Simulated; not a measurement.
# TiBe2: what a guessed cell relaxes into, part 2 of 2

Where does this trial cell of TiBe2 go when cell and atoms are let free?

DFT PBE, scalar-relativistic, plane waves, PAW. The steps go on from the part before.

## 4. Spin check on a coarse mesh

File input.yaml:

```yaml
crystal:
  lattice:
    - [0.0, 2.7685922012, 2.7685922012]
    - [2.7685922012, 0.0, 2.7685922012]
    - [2.7685922012, 2.7685922012, 0.0]
  atoms:
    - { symbol: Ti, position: [0.0, 0.0, 0.0], spin: 1.0 }
    - { symbol: Be, position: [0.25, 0.25, 0.25] }
    - { symbol: Be, position: [0.75, 0.75, 0.75] }
basis:
  ecutwfc: 420
kpoints:
  mp_grid: { grid: [6, 6, 6] }
hamiltonian:
  xc: pbe
scf:
  occupations: { method: gaussian, width: 0.1 }
  lower_state_search: "off"
output:
  forces: true
  stress: true
  eigenvalues: true
  populations: true
magnetization:
  spin_polarized: true
```

The run is started by

```bash
> dft run input.yaml --threads 1 --pin off --max-ram 2560MiB --backend cpu --events-out ev --progress --plain --runs-dir out
```

Standard output, shortened:

```text
[...]
SCF converged after 17 iterations
Magnetization: 0.0000 μB (8.0000 up, 8.0000 down)
Absolute magnetization: 0.0000 μB (∫|ρ↑−ρ↓|, with the PAW one-centre terms)
Spin contamination: 0.0000 ħ² per cell (⟨S²⟩ above its minimum at these occupations)
Per-site moments (μB) at R_I (Å): [(1.7222486950323697e-6, 0.9890393613204548), (9.852998070933472e-7, 0.9890393613204548), (9.85299807116319e-7, 0.9890393613204548)]
Free energy (F): -2682.636494 eV
[...]
E sigma→0 (E₀):  -2682.627798 eV
Entropy (-TS):   -0.017393 eV (-5.798 meV/atom)
Fermi energy:    7.064556 eV
[...]
--- Forces (eV/Å), atoms counted from 1 ---
  atom   1  Ti    -0.00000000     0.00000000    -0.00000000
  atom   2  Be    -0.00000000     0.00000000     0.00000000
  atom   3  Be    -0.00000000     0.00000000    -0.00000000
[...]
--- Stress (GPa, compression-positive) ---
       -0.020276       0.000000       0.000000
       -0.000000      -0.020276       0.000000
        0.000000      -0.000000      -0.020276
  P = ⅓ Tr σ = -0.0203 GPa (-0.203 kbar)
--- Band table (eV; the first three rows and the last of 32) ---
  k-point 0 ↑: bands = ["-49.3638", "-25.6497", "-25.6497", "-25.6497", "0.1974", "5.8541", "5.8541", "5.8541", "8.4729", "8.4729", "14.0240", "14.7276", "14.7276"]
[...]
--- Löwdin populations: 3 sites ---
  site symbol       q [e]    m [muB]
     0     Ti     12.5938     0.0000
     1     Be      1.1411     0.0000
     2     Be      1.1411     0.0000
  spilling = 0.070256 (of n_electrons = 16.000000)
```

Run time: 5 s. Hardware: 1 thread of Arm Neoverse N1, shared host; peak memory 0.28 GiB.

Site by site:

| atom | Löwdin electrons |
| --- | --- |
| Ti1 | 12.59 |
| Be2 | 1.14 |
| Be3 | 1.14 |

The Löwdin counts miss 1.12 of the 16 electrons, which the atomic orbitals do not span, so they are no charges.

The same cell is solved with trial moments on Ti. The largest site moment that stays is 0.00 μB and the cell's total 0.00 μB. The workflow keeps spin only above 0.25 μB on a site, so the next run goes without spin.

## 5. Relaxation on the finer mesh

The end of the coarse run is made exact in the group found at a tolerance of 0.06 Å and reduced to its primitive cell.

File input.yaml:

```yaml
crystal:
  lattice:
    - [0.0, 2.7685922012, 2.7685922012]
    - [2.7685922012, 0.0, 2.7685922012]
    - [2.7685922012, 2.7685922012, 0.0]
  atoms:
    - { symbol: Ti, position: [0.0, 0.0, 0.0] }
    - { symbol: Be, position: [0.25, 0.25, 0.25] }
    - { symbol: Be, position: [0.75, 0.75, 0.75] }
basis:
  ecutwfc: 420
kpoints:
  mp_grid: { grid: [14, 14, 14] }
hamiltonian:
  xc: pbe
scf:
  occupations: { method: gaussian, width: 0.1 }
output:
  forces: true
  stress: true
  eigenvalues: true
  write_density: true
  write_potential: true
  elf: true
  volumetric_format: npy
relax:
  adjacent_minimum: "off"
  f_tol: 0.01
  max_steps: 80
  cell: { stress_tol: 0.05 }
```

The run is started by

```bash
> dft run input.yaml --threads 1 --pin off --max-ram 2560MiB --backend cpu --events-out ev --progress --plain --runs-dir out
```

Standard output, shortened:

```text
Warning: RAYON_NUM_THREADS=1 ignored (pool sized by the plan → 1); use --threads N
[...]
[... 4 set-up lines as earlier in the session ...]
[...]
Crystal: 3 atoms, lattice volume = 42.443 Å³
Basis set: ecut = 420 eV, 869 PW (Γ), exchange–correlation on 54×54×54 points (8 copies of the dense FFT grid, shifted against one another)
Bands: 12, of which v1, the nominal top of the filled ones, is band 8 counted from 1 (7 counted from 0)
[... 1 set-up line as earlier in the session ...]
Space group: Fm-3m (ITA 225), of the structure as read, at distance tolerance 3.5e-5 Å
k-points: 104 of 2744
[...]
SCF iter   1: F=—  HF=-2682.660882 eV  |F-HF|=—  |Δ(HF+E_count)|=         —  Δρ=2.95e-3  dr2=1.25e-3  ethr=1.77e-3  ⟨swp⟩=5.0  Hψ=6890  notcnv=0
[...]
       -0.030036      -0.000000       0.000000
       -0.000000      -0.030036      -0.000000
       -0.000000      -0.000000      -0.030036
  P = ⅓ Tr σ = -0.0300 GPa (-0.300 kbar)
--- Band table (eV; the first three rows and the last of 104) ---
  k-point 0: bands = ["-49.3118", "-25.5992", "-25.5992", "-25.5992", "0.2167", "5.8835", "5.8835", "5.8835", "8.5169", "8.5169", "14.0767", "14.7689"]
[...]
--- Relaxed structure (2 steps of the walk, 2 accepted, 1 SCFs on fresh bases) ---
  F+E_penalty+E_count = -2682.66167690 eV   max|allowed force component| = 2.082e-17 eV/Å   (the final SCF, on the basis selected at the relaxed cell)
  cell:  # Å, volume = 42.3247 Å³
    - [-3.8215290246716924e-35, 2.766016168910837, 2.766016168910837]
    - [2.766016168910837, -6.687675793175461e-35, 2.766016168910837]
    - [2.766016168910837, 2.766016168910837, -1.5923037602798716e-35]
  atoms:
    - { symbol: Ti, position: [4.0457944848819545e-36, -5.736574269608742e-36, 1.3888548231684325e-36] }
    - { symbol: Be, position: [0.25, 0.25, 0.25] }
    - { symbol: Be, position: [0.7499999999999999, 0.7499999999999999, 0.7499999999999999] }
```

Wall time 21 s (1 thread of Arm Neoverse N1, shared host); peak memory 0.36 GiB.

Step by step:

```csv
step,E - E(step 1) (eV/cell),largest force component (eV/Å),pressure (GPa),volume (Å³)
1,0.0000,0.0000,-0.24,42.44
2,-0.0001,0.0000,-0.03,42.32
3,-0.0001,0.0000,-0.03,42.32
```

Step 1 is the start. Step 3 repeats the geometry before it on a plane-wave basis chosen anew for that cell, so its energy need not be comparable with the rows above.

Lengths and angles in the start's conventional setting:

|  | before | after | change |
| --- | --- | --- | --- |
| a (Å) | 5.537 | 5.532 | -0.1 % |
| b (Å) | 5.537 | 5.532 | -0.1 % |
| c (Å) | 5.537 | 5.532 | -0.1 % |
| volume (Å³/atom) | 14.15 | 14.11 | -0.3 % |
| shortest distance (Å) | 2.398 | 2.395 | -0.1 % |
| space group (0.01 Å) | Fm-3m | Fm-3m | same |

The run keeps the 48 symmetry operations of the start, so it could not have lowered the symmetry.

The maps below are laid out on this run's own conventional cell (a, b, c = 5.532, 5.532, 5.532 Å).

Density in a lattice plane of the grid's cell (edges 5.53 and 5.53 Å, at 0.250 of the third edge), which holds Be.

Values in e/Å³, 12 rows by 12 columns:
```
0.14 0.16 0.21 0.23 0.21 0.16 0.14 0.16 0.21 0.23 0.21 0.16
0.18 0.21 0.23 0.19 0.23 0.21 0.18 0.21 0.23 0.19 0.22 0.21
0.21 0.23 0.19 0.05 0.19 0.23 0.21 0.23 0.19 0.05 0.19 0.23
0.18 0.21 0.22 0.19 0.23 0.21 0.18 0.21 0.23 0.19 0.23 0.21
0.14 0.16 0.21 0.23 0.21 0.16 0.14 0.16 0.21 0.23 0.21 0.16
0.11 0.14 0.18 0.21 0.18 0.14 0.11 0.14 0.18 0.21 0.18 0.14
0.14 0.16 0.21 0.23 0.21 0.16 0.14 0.16 0.21 0.23 0.21 0.16
0.18 0.21 0.23 0.19 0.22 0.21 0.18 0.21 0.23 0.19 0.23 0.21
0.21 0.23 0.19 0.05 0.19 0.23 0.21 0.23 0.19 0.05 0.19 0.23
0.18 0.21 0.23 0.19 0.23 0.21 0.18 0.21 0.22 0.19 0.23 0.21
0.14 0.16 0.21 0.23 0.21 0.16 0.14 0.16 0.21 0.23 0.21 0.16
0.11 0.14 0.18 0.21 0.18 0.14 0.11 0.14 0.18 0.21 0.18 0.14
```
Columns run along the first of these edges and rows up along the second, over one cell in 12 and 12 even steps from the bottom left corner. Atoms in the plane (fractional): Be at (0.25, 0.25), Be at (0.75, 0.75), Be at (0.25, 0.75), Be at (0.75, 0.25).

ELF in the same plane.

Ten even steps from '0' (0.00) to '9' (0.80):
```
123689998632123689998632
345788888754345788888754
777754345777777754345777
998620002689998620002689
999610001699999610001699
998620002689998620002689
777754345777777754345777
345788888754345788888754
123689998632123689998632
112589998521112589998521
123689998632123689998632
345788888754345788888754
777754345777777754345777
998620002689998620002689
999610001699999610001699
998620002689998620002689
777754345777777754345777
345788888754345788888754
123689998632123689998632
112589998521112589998521
```
Columns run along the first of these edges and rows up along the second, over one cell in 24 and 20 even steps from the bottom left corner. Atoms in the plane (fractional): Be at (0.25, 0.25), Be at (0.75, 0.75), Be at (0.25, 0.75), Be at (0.75, 0.25).

Both are smooth fields of the valence electrons: close to the nuclei they are not physical.

Outside the cores ELF peaks at 0.80 on the Be–Be line, 1.4 Å from Be.

## 6. Results

This closing draws on all 2 parts. Changes of volume or cell count from the first structure of part 1.

| quantity | value |
| --- | --- |
| symmetry at the end (tolerance 0.05 Å) | space group Fm-3m (No. 225) |
| conventional cell | a = 5.532 Å, b = 5.532 Å, c = 5.532 Å, α = 90.00°, β = 90.00°, γ = 90.00° |
| volume | 14.11 Å³/atom |
| energy over the elements | +0.85 eV/atom |
| gap on the mesh | none (metal) |

**Reading.** The space group Fm-3m (No. 225) is kept, and the volume per atom grows by 81.8 % from the first guess. The formation energy is positive, so the separate elements lie lower. No finished test with a distortion of lower symmetry is shown, so the end may be a saddle point. Other magnetic orders were not searched.
